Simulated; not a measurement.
The system is LiFeN.

```xyz
3
Lattice="3.1006 0.0000 0.0000 -1.5503 2.6852 0.0000 0.0000 0.0000 4.1453" Properties=species:S:1:pos:R:3 pbc="T T T"
Fe    0.0000    1.7901    2.0727
N     0.0000    0.0000    2.0727
Li    0.0000    0.0000    0.0000
```

The cell comes from a database or a generator and needn't be the stable form of this composition.

Base run:

| Quantity | Value |
| --- | --- |
| Program | unnamed code |
| Functional | PBE |
| Potentials or basis | built-in PAW |
| Cutoff | 420 eV (not typed: the program's choice for these potentials) |
| k mesh | 10 × 10 × 7 |
| Occupations | fermi-dirac, width 0.05 eV |
| Spin | collinear spin, ferromagnetic start |
| Starting moments | [3.0, 0.0, 0.0] μB |

Its results: band gap on the k mesh none (metal or under the smearing width); pressure -1.1 GPa; net moment 0.11 μB per cell; site moments Fe +0.10; N -0.00; Li -0.00 μB.

The run is repeated on the same cell with these changes: hubbard terms from none to Fe d U = 8 eV; hubbard projectors from none to ortho-atomic (the default). What comes out?

Band gap on the k mesh none (metal or under the smearing width); pressure 38.5 GPa; net moment 3.73 μB per cell; site moments Fe +3.06; N +0.05; Li -0.01 μB.

Caveats: the density of states is complete only up to the lowest level of the last band computed; the starting moments weren't kept (some runs); the magnetic or orbital state may not be the lowest (some runs); the pressure on the cell as given is tens of GPa (some runs); a cell with one magnetic atom can't hold antiferromagnetic order, which such compounds often take (some runs).

Of two timed runs behind this (inputs of 3 atoms), the shorter took 16 s of wall time and the longer 39 s, on 2 threads of Arm Neoverse V2. Launch command: `dft run input.yaml --threads 2 --pin off --max-ram 5632MiB --backend cpu --events-out ev --progress --plain --runs-dir out`. The hosts were shared with other jobs. The program was a development build.
